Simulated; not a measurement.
**CHGaN (quartet): correlated methods under varied settings at a displaced geometry (v1)**

Aim: run CHGaN (quartet) at one geometry under a spread of methods and options, and see what each costs and gives.

The runs use an electronic-structure code, Gaussian basis; the settings change from run to run.

31 further runs of the same task are left out: 5 for a known fault of the program, 18 that didn't finish, 8 set aside as unsound or not needed. Runs told in other sessions of the task aren't counted.

**1. The geometry**

The geometry is a PBE0/def2-TZVP stationary point (not a proven minimum) with its atoms shifted at random (size 0.040 Å). No spin-orbit coupling is included. The filled d shell of Ga may be among the frozen orbitals whatever the setting's name suggests.

4 atoms, charge 0, spin multiplicity 4.

Atoms are counted from 1 here; the program's logs count them from 0.

Bond lengths: C1–N2 1.214 Å, C1–H4 1.058 Å, N2–Ga3 1.824 Å. Angles: N2–C1–H4 137.5°, C1–N2–Ga3 174.6°.

**2. MP2 on ROHF/cc-pVDZ**

in.yaml

```yaml
crystal:
  periodic: [false, false, false]
  atoms:
    - {symbol: C, position_ang: [0.002324, -0.232601, 0.845534]}
    - {symbol: N, position_ang: [0.001548, -0.097565, -0.361344]}
    - {symbol: Ga, position_ang: [0.049470, -0.059183, -2.184371]}
    - {symbol: H, position_ang: [-0.053342, 0.389349, 1.700181]}
basis:
  gaussian: {orbitals: cc-pVDZ}
magnetization: {spin_polarized: false, initial_magnetization: 3}
correlation: {method: mp2, electrons: outside_noble_gas}
```

Started as:

```sh
$ dft run in.yaml --threads 1 --pin off --events-out ev --progress --plain --max-ram 2393MiB
```

The log of the run:

```text
Functional definition: HF
  name "HF"
  cite "Fock, Z. Phys. 61, 126 (1930) doi:10.1007/BF01340294"
  parent pbe
  exchange = exact_x
  correlation = 0
637 factors; integrals over basis functions are off by at most 1.1e-3 eV
mean field evaluation 1: about -54851.8319 eV, gradient 2.9e1 eV
mean field evaluation 2: about -54851.8388 eV, gradient 2.9e1 eV
mean field evaluation 4: about -54856.4649 eV, gradient 5.5e0 eV
mean field evaluation 8: about -54857.4720 eV, gradient 9.4e-1 eV
mean field evaluation 16: about -54857.4928 eV, gradient 1.2e-6 eV
mean field evaluation 32: about -54855.7626 eV, gradient 4.5e-5 eV
mean field evaluation 64: about -54857.0241 eV, gradient 2.6e0 eV
mean field -54857.49284753 eV, -2015.9756784026 hartree, gradient 1.2e-6 eV, S^2 3.750000; 7 other end points of the search recorded, 0 dependent functions left out
mean field evaluation 96: about -54856.7549 eV, gradient 6.1e0 eV
mean field evaluation 128: about -54852.5955 eV, gradient 4.3e0 eV
16 core orbitals not correlated: weight in the atoms' cores, before any rotation towards them, 0.860 or more for the frozen orbitals, at most 0.138 for the correlated occupied ones
reference -54857.49284753 eV, -2015.9756784026 hartree; 8, 5 occupied and 36, 39 virtual orbitals, 637 factors
second order -8.35474921 eV of doubles, -0.10387562 eV of singles
Total energy: -54865.95147236 eV, -2016.2865271317 hartree
```

Wall time 7.5 s (1 thread of AMD EPYC 7B13, shared host).

**3. MP2 on UHF/STO-3G**

Changes to in.yaml since step 2:

```diff
@@ -8,4 +8,6 @@
 basis:
-  gaussian: {orbitals: cc-pVDZ}
-magnetization: {spin_polarized: false, initial_magnetization: 3}
+  gaussian: {orbitals: STO-3G}
+magnetization: {spin_polarized: true, initial_magnetization: 3}
 correlation: {method: mp2, electrons: outside_noble_gas}
+accuracy: high
+output: {forces: true}
```

The command is unchanged.

The log of the run, shortened:

```text
Functional definition: HF
  name "HF"
  cite "Fock, Z. Phys. 61, 126 (1930) doi:10.1007/BF01340294"
  parent pbe
[...]
425 factors; integrals over basis functions are off by at most 3.8e-9 eV
[...]
mean field -54223.24407417 eV, -1992.6674658909 hartree, gradient 1.4e-8 eV, S^2 4.309551; 16 other end points of the search recorded, 0 dependent functions left out
16 core orbitals not correlated, not the lowest: weight in the atoms' cores, before any rotation towards them, 0.325 or more for the frozen orbitals, at most 0.406 for the correlated occupied ones
reference -54223.24407417 eV, -1992.6674658909 hartree; 8, 5 occupied and 5, 8 virtual orbitals, 425 factors
second order -2.52641221 eV of doubles, -0.00000000 eV of singles
[...]
Total energy: -54225.77048638 eV, -1992.7603098273 hartree
Atom 0 at     0.002324    -0.232601     0.845534 Å, force     0.002578    -0.037710    -2.856253 eV/Å
Atom 1 at     0.001548    -0.097565    -0.361344 Å, force     0.140211    -0.559530    -0.940032 eV/Å
Atom 2 at     0.049470    -0.059183    -2.184371 Å, force    -0.066831    -0.068925     1.740578 eV/Å
Atom 3 at    -0.053342     0.389349     1.700181 Å, force    -0.075958     0.666165     2.055706 eV/Å
Dipole moment:    -0.022017     0.058903     0.864723 e Å
```

It took 3.9 s on 1 thread of AMD EPYC 7B13, shared host.

From the report: ⟨S²⟩ of the determinant 4.310 (pure quartet: 3.75). The determinant of MP2 (⟨S²⟩ 4.31) is far from a pure spin state, so its energy mixes those of several spin states; that is harmless only where they are near-degenerate.

**4. CCSD(T) on UHF/def2-SVP**

Changes to in.yaml since step 3:

```diff
@@ -8,6 +8,5 @@
 basis:
-  gaussian: {orbitals: STO-3G}
+  gaussian: {orbitals: def2-SVP}
 magnetization: {spin_polarized: true, initial_magnetization: 3}
-correlation: {method: mp2, electrons: outside_noble_gas}
-accuracy: high
+correlation: {method: ccsd_t, electrons: outside_noble_gas}
 output: {forces: true}
```

Launched as before.

The log of the run, shortened:

```text
Functional definition: HF
  name "HF"
  cite "Fock, Z. Phys. 61, 126 (1930) doi:10.1007/BF01340294"
  parent pbe
[...]
658 factors; integrals over basis functions are off by at most 1.2e-3 eV
[...]
mean field -54849.86759023 eV, -2015.6954553653 hartree, gradient 3.1e-6 eV, S^2 3.967331; 14 other end points of the search recorded, 0 dependent functions left out
determinant -54849.86759023 eV, -2015.6954553653 hartree, with singles and doubles -54858.55474041 eV, -2016.0147022463 hartree
determinant -54848.98855719 eV, -2015.6631514970 hartree, with singles and doubles -54857.30779952 eV, -2015.9688780138 hartree
determinant -54847.97869329 eV, -2015.6260396830 hartree, with singles and doubles -54855.94588960 eV, -2015.9188287472 hartree
determinant -54847.85772561 eV, -2015.6215942027 hartree, with singles and doubles -54856.22198176 eV, -2015.9289749468 hartree
[...]
16 core orbitals not correlated: weight in the atoms' cores, before any rotation towards them, 0.624 or more for the frozen orbitals, at most 0.380 for the correlated occupied ones
reference -54849.86759023 eV, -2015.6954553653 hartree; 8, 5 occupied and 41, 44 virtual orbitals, 658 factors
second order -7.89652784 eV of doubles, -0.00000000 eV of singles
cycle   1  -8.68759393 eV  change   -4.4e-4 eV  update   4.7e-3
[...]
cycle  14  -8.69328121 eV  change    3.8e-7 eV  update   2.4e-7
perturbative correction -0.39607304 eV, -0.0145554156 hartree
[...]
Total energy: -54858.95694447 eV, -2016.0294829727 hartree
Atom 0 at     0.002324    -0.232601     0.845534 Å, force     0.049760    -0.770600    -1.286164 eV/Å
Atom 1 at     0.001548    -0.097565    -0.361344 Å, force     0.045237    -0.039055     0.165663 eV/Å
Atom 2 at     0.049470    -0.059183    -2.184371 Å, force    -0.014800    -0.012626    -0.153581 eV/Å
Atom 3 at    -0.053342     0.389349     1.700181 Å, force    -0.080197     0.822281     1.274082 eV/Å
Dipole moment:    -0.006020     0.125076     0.141414 e Å
```

Wall time 30 s (1 thread of AMD EPYC 7B13, shared host); peak memory 0.26 GiB.

From the report: ⟨S²⟩ of the determinant 3.967 (pure quartet: 3.75); correlation -9.0894 eV; T1 0.051; largest double amplitude 0.09.

**5. HF (ROHF)/6-31G**

Changes to in.yaml since step 4:

```diff
@@ -8,5 +8,7 @@
 basis:
-  gaussian: {orbitals: def2-SVP}
-magnetization: {spin_polarized: true, initial_magnetization: 3}
-correlation: {method: ccsd_t, electrons: outside_noble_gas}
-output: {forces: true}
+  gaussian: {orbitals: 6-31G}
+magnetization: {spin_polarized: false, initial_magnetization: 3}
+hamiltonian: {xc: hf}
+accuracy: high
+scf: {lower_state_search: off}
+output: {forces: true, orbitals: {seedname: orbitals}}
```

The command is unchanged.

The log of the run, shortened:

```text
Functional definition: HF
  name "HF"
  cite "Fock, Z. Phys. 61, 126 (1930) doi:10.1007/BF01340294"
  parent pbe
[...]
927 factors; integrals over basis functions are off by at most 1.4e-8 eV
[...]
mean field -54848.57530722 eV, -2015.6479648408 hartree, gradient 1.8e-8 eV, S^2 3.750000; 0 other end points of the search recorded, 0 dependent functions left out
[...]
reference -54848.57530722 eV, -2015.6479648408 hartree; 24, 21 occupied and 25, 28 virtual orbitals, 927 factors
Total energy: -54848.57530722 eV, -2015.6479648408 hartree
Atom 0 at     0.002324    -0.232601     0.845534 Å, force     0.065925    -0.987727    -1.206081 eV/Å
Atom 1 at     0.001548    -0.097565    -0.361344 Å, force     0.042243     0.280908    -0.054955 eV/Å
Atom 2 at     0.049470    -0.059183    -2.184371 Å, force    -0.039269    -0.042734     0.771002 eV/Å
Atom 3 at    -0.053342     0.389349     1.700181 Å, force    -0.068899     0.749553     0.490034 eV/Å
Dipole moment:     0.000765     0.147950    -0.164517 e Å
Checks for a lower state left out: stability, starts, cluster_reference, orbital_swaps, neighbouring_geometries, increment
```

It took 1.7 s on 1 thread of AMD EPYC 7B13, shared host.

**6. MP2 on ROHF/cc-pVDZ**

Changes to in.yaml since step 5:

```diff
@@ -8,7 +8,6 @@
 basis:
-  gaussian: {orbitals: 6-31G}
+  gaussian: {orbitals: cc-pVDZ}
 magnetization: {spin_polarized: false, initial_magnetization: 3}
-hamiltonian: {xc: hf}
-accuracy: high
-scf: {lower_state_search: off}
-output: {forces: true, orbitals: {seedname: orbitals}}
+hamiltonian: {pseudopotentials: {relativity: scalar}}
+correlation: {method: mp2, electrons: outside_noble_gas}
+output: {forces: true}
```

Same command.

The log of the run, shortened:

```text
Functional definition: HF
  name "HF"
  cite "Fock, Z. Phys. 61, 126 (1930) doi:10.1007/BF01340294"
  parent pbe
[...]
635 factors; integrals over basis functions are off by at most 1.1e-3 eV
[...]
mean field -55267.71418446 eV, -2031.0510344768 hartree, gradient 1.5e-6 eV, S^2 3.750000; 8 other end points of the search recorded, 0 dependent functions left out
[...]
16 core orbitals not correlated: weight in the atoms' cores, before any rotation towards them, 0.838 or more for the frozen orbitals, at most 0.160 for the correlated occupied ones
reference -55267.71418446 eV, -2031.0510344768 hartree; 8, 5 occupied and 36, 39 virtual orbitals, 635 factors
second order -8.36979871 eV of doubles, -0.10444031 eV of singles
[...]
Total energy: -55276.18842348 eV, -2031.3624570165 hartree
Relativity: scalar
Atom 0 at     0.002324    -0.232601     0.845534 Å, force     0.087466    -1.209259    -1.233142 eV/Å
Atom 1 at     0.001548    -0.097565    -0.361344 Å, force     0.018981     0.170106     0.272795 eV/Å
Atom 2 at     0.049470    -0.059183    -2.184371 Å, force    -0.008300    -0.018881    -0.272069 eV/Å
Atom 3 at    -0.053342     0.389349     1.700181 Å, force    -0.098148     1.058034     1.232416 eV/Å
Dipole moment:    -0.007780     0.162458     0.034767 e Å
```

Wall time 9.5 s (1 thread of AMD EPYC 7B13, shared host).

**7. HF (UHF)/cc-pVDZ**

in.yaml

```yaml
crystal:
  periodic: [false, false, false]
  atoms:
    - {symbol: C, position_ang: [0.002324, -0.232601, 0.845534]}
    - {symbol: N, position_ang: [0.001548, -0.097565, -0.361344]}
    - {symbol: Ga, position_ang: [0.049470, -0.059183, -2.184371]}
    - {symbol: H, position_ang: [-0.053342, 0.389349, 1.700181]}
basis:
  gaussian: {orbitals: cc-pVDZ}
magnetization: {spin_polarized: true, initial_magnetization: 3}
hamiltonian: {xc: hf}
accuracy: high
output: {orbitals: {seedname: orbitals}}
```

Launched as before.

The log of the run, shortened:

```text
Functional definition: HF
  name "HF"
  cite "Fock, Z. Phys. 61, 126 (1930) doi:10.1007/BF01340294"
  parent pbe
[...]
1236 factors; integrals over basis functions are off by at most 4.4e-9 eV
[...]
mean field -54857.83463202 eV, -2015.9882387510 hartree, gradient 3.0e-8 eV, S^2 3.984867; 3 other end points of the search recorded, 0 dependent functions left out
reference -54857.83463202 eV, -2015.9882387510 hartree; 24, 21 occupied and 36, 39 virtual orbitals, 1236 factors
Total energy: -54857.83463202 eV, -2015.9882387510 hartree
```

It took 6.5 s on 1 thread of AMD EPYC 7B13, shared host.

From the report: ⟨S²⟩ of the determinant 3.985 (pure quartet: 3.75).

**8. All runs side by side**

```
                               level         correlated  functions  energy (eV)   time
                 MP2 on ROHF/cc-pVDZ  outside noble gas         60  -54865.9515  7.5 s
                   MP2 on UHF/STO-3G  outside noble gas         29  -54225.7705  3.9 s
             CCSD(T) on UHF/def2-SVP  outside noble gas         65  -54858.9569   30 s
                     HF (ROHF)/6-31G                            49  -54848.5753  1.7 s
MP2 on ROHF/cc-pVDZ (relativity set)  outside noble gas         60  -55276.1884  9.5 s
                    HF (UHF)/cc-pVDZ                            60  -54857.8346  6.5 s
```

**9. Summary of results**

| quantity | value |
| --- | --- |
| runs | 6 |
| quickest | HF (ROHF)/6-31G, 1.7 s |
| slowest | CCSD(T) on UHF/def2-SVP, 30 s |

Total energies in different bases, with other cores or another treatment of relativity can't be set against each other. «valence» and «outside noble gas» are the program's key words; the logs give how many orbitals each freezes, and for Ga to Kr the 3d shell needn't follow the word's plain sense. CCSD(T) on UHF/def2-SVP took 17 times as long as HF (ROHF)/6-31G; the jobs differ in more than the method.
